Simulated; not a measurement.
# CH7GaGe: one molecule under many settings

How do the results and run time of CH7GaGe respond when the settings are drawn wide?

Method: the settings change from run to run; program: unnamed code, Gaussian basis.

### Step 1. The relaxed structure

An earlier PBE0-D4 in a triple-zeta def2 set relaxation fixed the geometry.

10 atoms, charge 0, spin multiplicity 1.

Atoms are counted from 1 here; the program's logs count them from 0.

Bond lengths: Ga1–C2 1.962 Å, Ga1–H4 1.571 Å, Ga1–H5 1.571 Å, C2–Ge3 1.959 Å, C2–H6 1.093 Å, C2–H7 1.093 Å, Ge3–H8 1.541 Å, Ge3–H9 1.541 Å, Ge3–H10 1.540 Å. Angles: C2–Ga1–H4 119.8°, C2–Ga1–H5 119.8°, H4–Ga1–H5 120.3°, Ga1–C2–Ge3 112.4°, Ga1–C2–H6 110.6°, Ga1–C2–H7 110.6°, Ge3–C2–H6 107.1°, Ge3–C2–H7 107.1°, H6–C2–H7 108.9°, C2–Ge3–H8 110.3°, C2–Ge3–H9 110.3°, C2–Ge3–H10 111.0°, H8–Ge3–H9 108.1°, H8–Ge3–H10 108.5°, H9–Ge3–H10 108.5°.

### Step 2. r2SCAN50/pcseg-2

Set apart from the defaults: D3(BJ) dispersion.

File in.yaml:

```yaml
crystal:
  periodic: [false, false, false]
  atoms:
    - {symbol: Ga, position_ang: [-1.378786, 0.586299, -1.044345]}
    - {symbol: C, position_ang: [0.506083, 0.406007, -0.529100]}
    - {symbol: Ge, position_ang: [0.737450, -0.674312, 1.088239]}
    - {symbol: H, position_ang: [-2.034031, -0.478721, -1.995507]}
    - {symbol: H, position_ang: [-2.234676, 1.773380, -0.472616]}
    - {symbol: H, position_ang: [0.944255, 1.386334, -0.326672]}
    - {symbol: H, position_ang: [1.077252, -0.079250, -1.324139]}
    - {symbol: H, position_ang: [0.173104, -2.091313, 0.869538]}
    - {symbol: H, position_ang: [-0.016677, -0.035329, 2.270231]}
    - {symbol: H, position_ang: [2.226025, -0.793084, 1.464391]}
basis:
  gaussian: {orbitals: pcseg-2}
hamiltonian: {xc: {name: r2SCAN50}, dispersion: d3bj}
output: {forces: true}
```

Command:

```console
$ dft run in.yaml --threads 4 --pin off --events-out ev --progress --plain --max-ram 10444MiB
```

Output:

```text
Warning: the engine holds no damping parameters fitted to this dispersion correction and functional, so the run takes those fitted to r2scan50 beside the three-body term, which d3bj leaves out (hamiltonian.dispersion, under Limitations)
Functional definition: r2SCAN50
  name "r2SCAN50"
  cite "Bursch, Neugebauer, Ehlert & Grimme, J. Chem. Phys. 156, 134105 (2022) doi:10.1063/5.0086040"
  cite "Furness, Kaplan, Ning, Perdew & Sun, J. Phys. Chem. Lett. 11, 8208 (2020) doi:10.1021/acs.jpclett.0c02405"
  cite "Furness, Kaplan, Ning, Perdew & Sun, J. Phys. Chem. Lett. 11, 9248 (2020) doi:10.1021/acs.jpclett.0c03077"
  parent r2scan
  parameter a = 0.5
  parameter k0 = 0.174
  parameter k1 = 0.065
  parameter a1 = 4.9479
  exchange = (1 - a)*r2scan_x(k0 = k0, k1 = k1, a1 = a1) + a*exact_x
  correlation = r2scan_c
1439 factors; their error is unknown
mean field evaluation 1: about -110039.4854 eV, gradient 4.4e1 eV
mean field evaluation 2: about -110039.3170 eV, gradient 4.1e1 eV
mean field evaluation 4: about -110043.7348 eV, gradient 5.4e-1 eV
mean field evaluation 8: about -110044.7798 eV, gradient 6.8e-1 eV
mean field evaluation 16: about -110044.7801 eV, gradient 1.9e-5 eV
mean field -110044.78008062 eV, -4044.0710769317 hartree, gradient 1.9e-5 eV, S^2 0.000000; 0 other end points of the search recorded, 0 dependent functions left out
the calculation of the forces begins
reference -110044.78009291 eV, -4044.0710773834 hartree; 38, 38 occupied and 176, 176 virtual orbitals, 1439 factors
Total energy: -110044.85032437 eV, -4044.0736583420 hartree
Atom 0 at    -1.378786     0.586299    -1.044345 Å, force     0.002740    -0.007601     0.012680 eV/Å
Atom 1 at     0.506083     0.406007    -0.529100 Å, force     0.087276     0.016309    -0.005428 eV/Å
Atom 2 at     0.737450    -0.674312     1.088239 Å, force     0.019687     0.011967    -0.016522 eV/Å
Atom 3 at    -2.034031    -0.478721    -1.995507 Å, force     0.095796     0.160521     0.138795 eV/Å
Atom 4 at    -2.234676     1.773380    -0.472616 Å, force     0.126182    -0.176159    -0.088376 eV/Å
Atom 5 at     0.944255     1.386334    -0.326672 Å, force    -0.123045    -0.300986    -0.063365 eV/Å
Atom 6 at     1.077252    -0.079250    -1.324139 Å, force    -0.163305     0.149703     0.241201 eV/Å
Atom 7 at     0.173104    -2.091313     0.869538 Å, force     0.088494     0.231552     0.035376 eV/Å
Atom 8 at    -0.016677    -0.035329     2.270231 Å, force     0.119020    -0.104038    -0.192729 eV/Å
Atom 9 at     2.226025    -0.793084     1.464391 Å, force    -0.252845     0.018732    -0.061632 eV/Å
Dipole moment:     0.135347     0.078252    -0.097204 e Å
```

Run time: 2 s. Hardware: 4 threads of AMD EPYC 9R45, shared host; peak memory 0.7 GiB.

Largest force 0.331 eV/Å, dipole 0.88 D.

### Step 3. RPA/cc-pVTZ-DK

This run has unrestricted orbitals, atoms shaken by 0.15 Å, relativity set to scalar, correlated electrons set to all.

File in.yaml:

```yaml
crystal:
  periodic: [false, false, false]
  atoms:
    - {symbol: Ga, position_ang: [-1.413659, 0.566255, -1.080289]}
    - {symbol: C, position_ang: [0.767858, 0.284860, -0.409183]}
    - {symbol: Ge, position_ang: [0.544575, -0.771744, 1.126964]}
    - {symbol: H, position_ang: [-1.814640, -0.647580, -1.984638]}
    - {symbol: H, position_ang: [-2.248944, 1.828102, -0.526244]}
    - {symbol: H, position_ang: [1.290172, 1.449549, -0.202216]}
    - {symbol: H, position_ang: [1.131127, 0.153663, -1.512967]}
    - {symbol: H, position_ang: [0.257016, -2.090520, 0.888741]}
    - {symbol: H, position_ang: [0.276124, 0.003558, 2.302222]}
    - {symbol: H, position_ang: [2.235372, -0.812630, 1.504305]}
basis:
  gaussian: {orbitals: cc-pVTZ-DK}
magnetization: {spin_polarized: true, initial_magnetization: 0}
hamiltonian: {xc: {name: HF}, pseudopotentials: {relativity: scalar}}
correlation: {method: rpa, electrons: all}
```

The command is unchanged.

Output:

```text
Functional definition: HF
  name "HF"
  cite "Fock, Z. Phys. 61, 126 (1930) doi:10.1007/BF01340294"
  parent pbe
  exchange = exact_x
  correlation = 0
1260 factors; integrals over basis functions are off by at most 1.2e-3 eV
mean field evaluation 1: about -111050.9387 eV, gradient 2.0e1 eV
mean field evaluation 2: about -111050.9421 eV, gradient 2.0e1 eV
mean field evaluation 4: about -111053.4585 eV, gradient 2.3e0 eV
mean field evaluation 8: about -111053.5138 eV, gradient 1.1e-3 eV
mean field -111053.51384215 eV, -4081.1413589236 hartree, gradient 3.3e-6 eV, S^2 0.000000; 0 other end points of the search recorded, 0 dependent functions left out
reference -111053.51384215 eV, -4081.1413589236 hartree; 38, 38 occupied and 176, 176 virtual orbitals, 1260 factors
Total energy: -111076.40997114 eV, -4081.9827761444 hartree
Relativity: scalar
```

It took 3 s on 4 threads of AMD EPYC 9R45, shared host; peak memory 0.69 GiB.

⟨S²⟩ 0.000.

### Step 4. r2SCAN0/pcseg-2

Options: multiplicity 3, D3(BJ) with three-body dispersion.

File in.yaml:

```yaml
crystal:
  periodic: [false, false, false]
  atoms:
    - {symbol: Ga, position_ang: [-1.378786, 0.586299, -1.044345]}
    - {symbol: C, position_ang: [0.506083, 0.406007, -0.529100]}
    - {symbol: Ge, position_ang: [0.737450, -0.674312, 1.088239]}
    - {symbol: H, position_ang: [-2.034031, -0.478721, -1.995507]}
    - {symbol: H, position_ang: [-2.234676, 1.773380, -0.472616]}
    - {symbol: H, position_ang: [0.944255, 1.386334, -0.326672]}
    - {symbol: H, position_ang: [1.077252, -0.079250, -1.324139]}
    - {symbol: H, position_ang: [0.173104, -2.091313, 0.869538]}
    - {symbol: H, position_ang: [-0.016677, -0.035329, 2.270231]}
    - {symbol: H, position_ang: [2.226025, -0.793084, 1.464391]}
basis:
  gaussian: {orbitals: pcseg-2}
magnetization: {spin_polarized: true, initial_magnetization: 2}
hamiltonian: {xc: {name: r2SCAN0}, dispersion: d3bjatm}
output: {forces: true}
```

Launched as before.

Output:

```text
Functional definition: r2SCAN0
  name "r2SCAN0"
  cite "Bursch, Neugebauer, Ehlert & Grimme, J. Chem. Phys. 156, 134105 (2022) doi:10.1063/5.0086040"
  cite "Furness, Kaplan, Ning, Perdew & Sun, J. Phys. Chem. Lett. 11, 8208 (2020) doi:10.1021/acs.jpclett.0c02405"
  cite "Furness, Kaplan, Ning, Perdew & Sun, J. Phys. Chem. Lett. 11, 9248 (2020) doi:10.1021/acs.jpclett.0c03077"
  parent r2scan
  parameter a = 0.25
  parameter k0 = 0.174
  parameter k1 = 0.065
  parameter a1 = 4.9479
  exchange = (1 - a)*r2scan_x(k0 = k0, k1 = k1, a1 = a1) + a*exact_x
  correlation = r2scan_c
1323 factors; their error is unknown
mean field evaluation 1: about -110033.4750 eV, gradient 3.9e1 eV
mean field evaluation 2: about -110019.4852 eV, gradient 5.7e1 eV
mean field evaluation 4: about -110040.7597 eV, gradient 3.9e0 eV
mean field evaluation 8: about -110040.8249 eV, gradient 1.4e-1 eV
mean field evaluation 16: about -110041.3259 eV, gradient 8.8e-3 eV
mean field evaluation 32: about -110041.6580 eV, gradient 1.4e-5 eV
mean field -110041.65796362 eV, -4043.9563412482 hartree, gradient 1.4e-5 eV, S^2 2.009984; 2 other end points of the search recorded, 0 dependent functions left out
the calculation of the forces begins
reference -110041.65798565 eV, -4043.9563420580 hartree; 39, 37 occupied and 175, 177 virtual orbitals, 1323 factors
Total energy: -110041.71990525 eV, -4043.9586175613 hartree
Atom 0 at    -1.378786     0.586299    -1.044345 Å, force    -3.216148     0.232263    -0.774875 eV/Å
Atom 1 at     0.506083     0.406007    -0.529100 Å, force     3.663383    -0.302628     0.940398 eV/Å
Atom 2 at     0.737450    -0.674312     1.088239 Å, force    -1.386967    -0.689041     0.827228 eV/Å
Atom 3 at    -2.034031    -0.478721    -1.995507 Å, force     0.737548    -0.234101     0.082121 eV/Å
Atom 4 at    -2.234676     1.773380    -0.472616 Å, force     0.708947     0.100133     0.308863 eV/Å
Atom 5 at     0.944255     1.386334    -0.326672 Å, force    -0.528671     0.084488    -0.468403 eV/Å
Atom 6 at     1.077252    -0.079250    -1.324139 Å, force    -0.550636     0.337145    -0.299890 eV/Å
Atom 7 at     0.173104    -2.091313     0.869538 Å, force     0.159907     0.297876    -0.053941 eV/Å
Atom 8 at    -0.016677    -0.035329     2.270231 Å, force     0.191032    -0.036790    -0.281289 eV/Å
Atom 9 at     2.226025    -0.793084     1.464391 Å, force     0.221605     0.210654    -0.280212 eV/Å
Dipole moment:     0.793671    -0.106518     0.262901 e Å
```

It took 10 s on 4 threads of AMD EPYC 9R45, shared host; peak memory 1.3 GiB.

Largest force 3.794 eV/Å, dipole 4.05 D, ⟨S²⟩ 2.010.

### Step 5. PBE-QIDH/def2-mTZVPP

This run has coordinates scaled by 1.25, finite nuclei, the search for lower states set to light.

File in.yaml:

```yaml
crystal:
  periodic: [false, false, false]
  atoms:
    - {symbol: Ga, position_ang: [-1.723482, 0.732874, -1.305432]}
    - {symbol: C, position_ang: [0.632604, 0.507508, -0.661376]}
    - {symbol: Ge, position_ang: [0.921812, -0.842890, 1.360299]}
    - {symbol: H, position_ang: [-2.542539, -0.598401, -2.494383]}
    - {symbol: H, position_ang: [-2.793345, 2.216725, -0.590769]}
    - {symbol: H, position_ang: [1.180319, 1.732918, -0.408341]}
    - {symbol: H, position_ang: [1.346565, -0.099063, -1.655173]}
    - {symbol: H, position_ang: [0.216381, -2.614141, 1.086923]}
    - {symbol: H, position_ang: [-0.020847, -0.044162, 2.837788]}
    - {symbol: H, position_ang: [2.782532, -0.991356, 1.830489]}
basis:
  gaussian: {orbitals: def2-mTZVPP, nuclear_model: gaussian}
hamiltonian: {xc: {name: PBE-QIDH}}
scf: {lower_state_search: light}
output: {forces: true}
```

The command is unchanged.

Output:

```text
Functional definition: PBE-QIDH
  name "PBE-QIDH"
  cite "Brémond, Sancho-García, Pérez-Jiménez & Adamo, J. Chem. Phys. 141, 031101 (2014) doi:10.1063/1.4890314"
  cite "Perdew, Burke & Ernzerhof, Phys. Rev. Lett. 77, 3865 (1996) doi:10.1103/PhysRevLett.77.3865"
  parameter a = 3^(-1/3)
  parameter c = 1/3
  exchange = (1 - a)*pbe_x + a*exact_x
  correlation = (1 - c)*pbe_c + c*(mp2_os + mp2_ss)
1177 factors; integrals over basis functions are off by at most 1.2e-3 eV
mean field evaluation 1: about -109995.8106 eV, gradient 2.5e1 eV
mean field evaluation 2: about -109995.8093 eV, gradient 2.5e1 eV
mean field evaluation 4: about -109997.6879 eV, gradient 2.3e0 eV
mean field evaluation 8: about -109997.7193 eV, gradient 5.0e-2 eV
mean field evaluation 16: about -109997.7194 eV, gradient 3.4e-5 eV
mean field -109997.71936231 eV, -4042.3416274329 hartree, gradient 7.6e-6 eV, S^2 0.000000; 0 other end points of the search recorded, 0 dependent functions left out
19 core orbitals not correlated: weight in the atoms' cores, before any rotation towards them, 1.000 or more for the frozen orbitals, at most 0.000 for the correlated occupied ones
reference -109997.71937653 eV, -4042.3416279553 hartree; 19, 19 occupied and 88, 88 virtual orbitals, 1177 factors
second order -18.27027071 eV of doubles, -0.00000000 eV of singles
the calculation of the forces begins
Total energy: -110003.80946676 eV, -4042.5654346435 hartree
Atom 0 at    -1.723482     0.732874    -1.305432 Å, force     0.183836    -0.094536     0.163928 eV/Å
Atom 1 at     0.632604     0.507508    -0.661376 Å, force     1.741378     0.668921    -0.748449 eV/Å
Atom 2 at     0.921812    -0.842890     1.360299 Å, force    -0.018420    -0.059390     0.084096 eV/Å
Atom 3 at    -2.542539    -0.598401    -2.494383 Å, force     1.190683     1.901656     1.694994 eV/Å
Atom 4 at    -2.793345     2.216725    -0.590769 Å, force     1.548446    -2.113988    -1.020370 eV/Å
Atom 5 at     1.180319     1.732918    -0.408341 Å, force    -1.854531    -4.262005    -0.841042 eV/Å
Atom 6 at     1.346565    -0.099063    -1.655173 Å, force    -2.430493     2.079754     3.474360 eV/Å
Atom 7 at     0.216381    -2.614141     1.086923 Å, force     1.170821     2.962049     0.447613 eV/Å
Atom 8 at    -0.020847    -0.044162     2.837788 Å, force     1.566654    -1.327813    -2.474952 eV/Å
Atom 9 at     2.782532    -0.991356     1.830489 Å, force    -3.098374     0.245353    -0.780179 eV/Å
Dipole moment:     0.000563     0.087904    -0.129285 e Å
```

It took 1.8 s on 4 threads of AMD EPYC 9R45, shared host.

Largest force 4.723 eV/Å, dipole 0.75 D.

### Step 6. B3LYP5/pcseg-2

This run has coordinates scaled by 1.12, finite nuclei.

File in.yaml:

```yaml
crystal:
  periodic: [false, false, false]
  atoms:
    - {symbol: Ga, position_ang: [-1.544240, 0.656655, -1.169667]}
    - {symbol: C, position_ang: [0.566813, 0.454727, -0.592592]}
    - {symbol: Ge, position_ang: [0.825944, -0.755230, 1.218828]}
    - {symbol: H, position_ang: [-2.278115, -0.536168, -2.234967]}
    - {symbol: H, position_ang: [-2.502837, 1.986186, -0.529329]}
    - {symbol: H, position_ang: [1.057565, 1.552695, -0.365873]}
    - {symbol: H, position_ang: [1.206522, -0.088760, -1.483035]}
    - {symbol: H, position_ang: [0.193877, -2.342270, 0.973883]}
    - {symbol: H, position_ang: [-0.018679, -0.039569, 2.542658]}
    - {symbol: H, position_ang: [2.493148, -0.888255, 1.640118]}
basis:
  gaussian: {orbitals: pcseg-2, nuclear_model: gaussian}
hamiltonian: {xc: {name: B3LYP5}}
```

Launched as before.

Output:

```text
Functional definition: B3LYP5
  name "B3LYP5"
  cite "Stephens, Devlin, Chabalowski & Frisch, J. Phys. Chem. 98, 11623 (1994) doi:10.1021/j100096a001"
  cite "Becke, Phys. Rev. A 38, 3098 (1988) doi:10.1103/PhysRevA.38.3098"
  cite "Lee, Yang & Parr, Phys. Rev. B 37, 785 (1988) doi:10.1103/PhysRevB.37.785"
  cite "Vosko, Wilk & Nusair, Can. J. Phys. 58, 1200 (1980) doi:10.1139/p80-159"
  parameter a0 = 0.2
  parameter ax = 0.72
  parameter ac = 0.81
  exchange = (1 - a0 - ax)*slater_x + ax*b88_x + a0*exact_x
  correlation = (1 - ac)*vwn5_c + ac*lyp_c
1301 factors; their error is unknown
mean field evaluation 1: about -110033.7902 eV, gradient 5.9e1 eV
mean field evaluation 2: about -110017.4575 eV, gradient 8.4e1 eV
mean field evaluation 4: about -110041.5383 eV, gradient 5.7e0 eV
mean field evaluation 8: about -110041.5910 eV, gradient 7.0e-2 eV
mean field evaluation 16: about -110041.9746 eV, gradient 3.8e-5 eV
mean field -110041.97458594 eV, -4043.9679769039 hartree, gradient 3.8e-5 eV, S^2 0.000000; 0 other end points of the search recorded, 0 dependent functions left out
reference -110041.97492834 eV, -4043.9679894869 hartree; 38, 38 occupied and 176, 176 virtual orbitals, 1301 factors
Total energy: -110041.97492834 eV, -4043.9679894869 hartree
```

It took 0.95 s on 4 threads of AMD EPYC 9R45, shared host; peak memory 0.5 GiB.

### Step 7. wB97M-V/aug-cc-pVDZ

Options: atoms shaken by 0.08 Å, relativity set to none.

File in.yaml:

```yaml
crystal:
  periodic: [false, false, false]
  atoms:
    - {symbol: Ga, position_ang: [-1.403621, 0.629547, -1.040382]}
    - {symbol: C, position_ang: [0.485200, 0.473988, -0.545488]}
    - {symbol: Ge, position_ang: [0.740072, -0.711274, 1.028554]}
    - {symbol: H, position_ang: [-2.057575, -0.480273, -2.085775]}
    - {symbol: H, position_ang: [-2.102324, 1.699033, -0.450193]}
    - {symbol: H, position_ang: [0.899262, 1.388386, -0.235310]}
    - {symbol: H, position_ang: [1.236877, -0.124181, -1.275113]}
    - {symbol: H, position_ang: [0.292378, -2.184036, 0.864340]}
    - {symbol: H, position_ang: [-0.189796, -0.242297, 2.255009]}
    - {symbol: H, position_ang: [2.140688, -0.844006, 1.458528]}
basis:
  gaussian: {orbitals: aug-cc-pVDZ}
hamiltonian: {xc: {name: wB97M-V}, pseudopotentials: {relativity: none}}
output: {forces: true}
```

Same command.

Output:

```text
Functional definition: wB97M-V
  name "wB97M-V"
  cite "Mardirossian & Head-Gordon, J. Chem. Phys. 144, 214110 (2016) doi:10.1063/1.4952647"
  cite "Becke, J. Chem. Phys. 107, 8554 (1997) doi:10.1063/1.475007"
  cite "Vydrov & Van Voorhis, J. Chem. Phys. 133, 244103 (2010) doi:10.1063/1.3521275"
  # Of w^i u^j: cxij and so on, Table III.
  parameter omega = 0.3/bohr
  parameter cx = 0.15
  parameter cx01 = 1.007
  parameter cx10 = 0.259
  parameter css00 = 0.443
  parameter css04 = -1.437
  parameter css10 = -4.535
  parameter css20 = -3.390
  parameter css43 = 4.278
  parameter cos00 = 1.000
  parameter cos10 = 1.358
  parameter cos20 = 2.924
  parameter cos21 = -8.812
  parameter cos60 = -1.390
  parameter cos61 = 9.142
  parameter b = 6.0
  parameter c = 0.01
  gx(w, u) = 1 - cx + cx01*u + cx10*w
  gss(w, u) = css00 + css04*u^4 + css10*w + css20*w^2 + css43*w^4*u^3
  gos(w, u) = cos00 + cos10*w + (cos20 + cos21*u)*w^2 + (cos60 + cos61*u)*w^6
  exchange = spin_sum(e_x_unif_sr(omega)*gx(b97_w, b97_u_x)) + cx*exact_x_sr(omega) + exact_x_lr(omega)
  correlation = spin_sum(e_c_pw_mod_same_spin*gss(b97_w, b97_u_same))
      + integral(e_c_pw_mod_opposite_spin*gos(b97_w_opposite, b97_u_opposite)) + vv10(b, c)
1641 factors; integrals over basis functions are off by at most 8.8e-4 eV
642 factors; integrals over basis functions are off by at most 6.2e-6 eV
mean field evaluation 1: about -110032.5228 eV, gradient 4.3e1 eV
mean field evaluation 2: about -110033.2282 eV, gradient 3.8e1 eV
mean field evaluation 4: about -110037.1264 eV, gradient 6.0e-1 eV
mean field evaluation 8: about -110037.1359 eV, gradient 2.7e-2 eV
mean field evaluation 16: about -110037.1360 eV, gradient 3.3e-5 eV
mean field -110037.13595683 eV, -4043.7901605639 hartree, gradient 3.3e-5 eV, S^2 0.000000; 0 other end points of the search recorded, 0 dependent functions left out
the calculation of the forces begins
reference -110037.13605007 eV, -4043.7901639903 hartree; 38, 38 occupied and 120, 120 virtual orbitals, 1641 factors
Total energy: -110037.13605007 eV, -4043.7901639903 hartree
Atom 0 at    -1.403621     0.629547    -1.040382 Å, force     1.294801    -3.064915    -2.072189 eV/Å
Atom 1 at     0.485200     0.473988    -0.545488 Å, force     1.133640    -3.624394    -1.383978 eV/Å
Atom 2 at     0.740072    -0.711274     1.028554 Å, force    -2.137741     0.040291     0.670686 eV/Å
Atom 3 at    -2.057575    -0.480273    -2.085775 Å, force     0.416211     0.768980     0.756205 eV/Å
Atom 4 at    -2.102324     1.699033    -0.450193 Å, force    -1.706914     2.323043     1.250583 eV/Å
Atom 5 at     0.899262     1.388386    -0.235310 Å, force     0.864087     1.617225     0.304528 eV/Å
Atom 6 at     1.236877    -0.124181    -1.275113 Å, force    -1.719754     1.666026     1.151896 eV/Å
Atom 7 at     0.292378    -2.184036     0.864340 Å, force    -0.083674     0.149358    -0.380162 eV/Å
Atom 8 at    -0.189796    -0.242297     2.255009 Å, force     0.674739    -0.088402    -0.652447 eV/Å
Atom 9 at     2.140688    -0.844006     1.458528 Å, force     1.264605     0.212789     0.354876 eV/Å
Dipole moment:     0.113918     0.174032    -0.086995 e Å
```

Run time: 4.2 s. Hardware: 4 threads of AMD EPYC 9R45, shared host; peak memory 0.76 GiB.

Largest force 4.042 eV/Å, dipole 1.08 D.

### Step 8. B97/6-31G*

Set apart from the defaults: density fitting with def2-universal-jkfit, a point charge of 0.50 e beside it, high accuracy, the search for lower states set to light.

File in.yaml:

```yaml
crystal:
  periodic: [false, false, false]
  atoms:
    - {symbol: Ga, position_ang: [-1.378786, 0.586299, -1.044345]}
    - {symbol: C, position_ang: [0.506083, 0.406007, -0.529100]}
    - {symbol: Ge, position_ang: [0.737450, -0.674312, 1.088239]}
    - {symbol: H, position_ang: [-2.034031, -0.478721, -1.995507]}
    - {symbol: H, position_ang: [-2.234676, 1.773380, -0.472616]}
    - {symbol: H, position_ang: [0.944255, 1.386334, -0.326672]}
    - {symbol: H, position_ang: [1.077252, -0.079250, -1.324139]}
    - {symbol: H, position_ang: [0.173104, -2.091313, 0.869538]}
    - {symbol: H, position_ang: [-0.016677, -0.035329, 2.270231]}
    - {symbol: H, position_ang: [2.226025, -0.793084, 1.464391]}
basis:
  gaussian: {orbitals: "6-31G*", fitting: {mean_field: def2-universal-jkfit}, point_charges: [{charge: 0.50, position_ang: [7.198, -0.863, -0.026]}]}
hamiltonian: {xc: {name: B97}}
accuracy: high
scf: {lower_state_search: light}
```

Launched as before.

Output:

```text
Functional definition: B97
  name "B97"
  cite "Becke, J. Chem. Phys. 107, 8554 (1997) doi:10.1063/1.475007"
  parameter cx = 0.1943
  parameter cx0 = 0.8094
  parameter cx1 = 0.5073
  parameter cx2 = 0.7481
  parameter css0 = 0.1737
  parameter css1 = 2.3487
  parameter css2 = -2.4868
  parameter cos0 = 0.9454
  parameter cos1 = 0.7471
  parameter cos2 = -4.5961
  exchange = spin_sum(e_x_unif_s*poly(b97_u_x, cx0, cx1, cx2)) + cx*exact_x
  correlation = spin_sum(e_c_pw_same_spin*poly(b97_u_same, css0, css1, css2))
      + integral(e_c_pw_opposite_spin*poly(b97_u_opposite, cos0, cos1, cos2))
733 factors; integrals over basis functions are off by at most 8.2e-2 eV
mean field evaluation 1: about -110020.8552 eV, gradient 4.9e1 eV
mean field evaluation 2: about -110015.0695 eV, gradient 6.6e1 eV
mean field evaluation 4: about -110025.9581 eV, gradient 1.6e0 eV
mean field evaluation 8: about -110025.9625 eV, gradient 1.6e-2 eV
mean field evaluation 16: about -110025.9625 eV, gradient 5.9e-7 eV
mean field -110025.96249046 eV, -4043.3795432484 hartree, gradient 5.0e-8 eV, S^2 0.000000; 0 other end points of the search recorded, 0 dependent functions left out
reference -110025.96249398 eV, -4043.3795433776 hartree; 38, 38 occupied and 61, 61 virtual orbitals, 733 factors
Total energy: -110025.96249398 eV, -4043.3795433776 hartree
```

Wall time 2.4 s (4 threads of AMD EPYC 9R45, shared host).

[end of part 1 of 2]
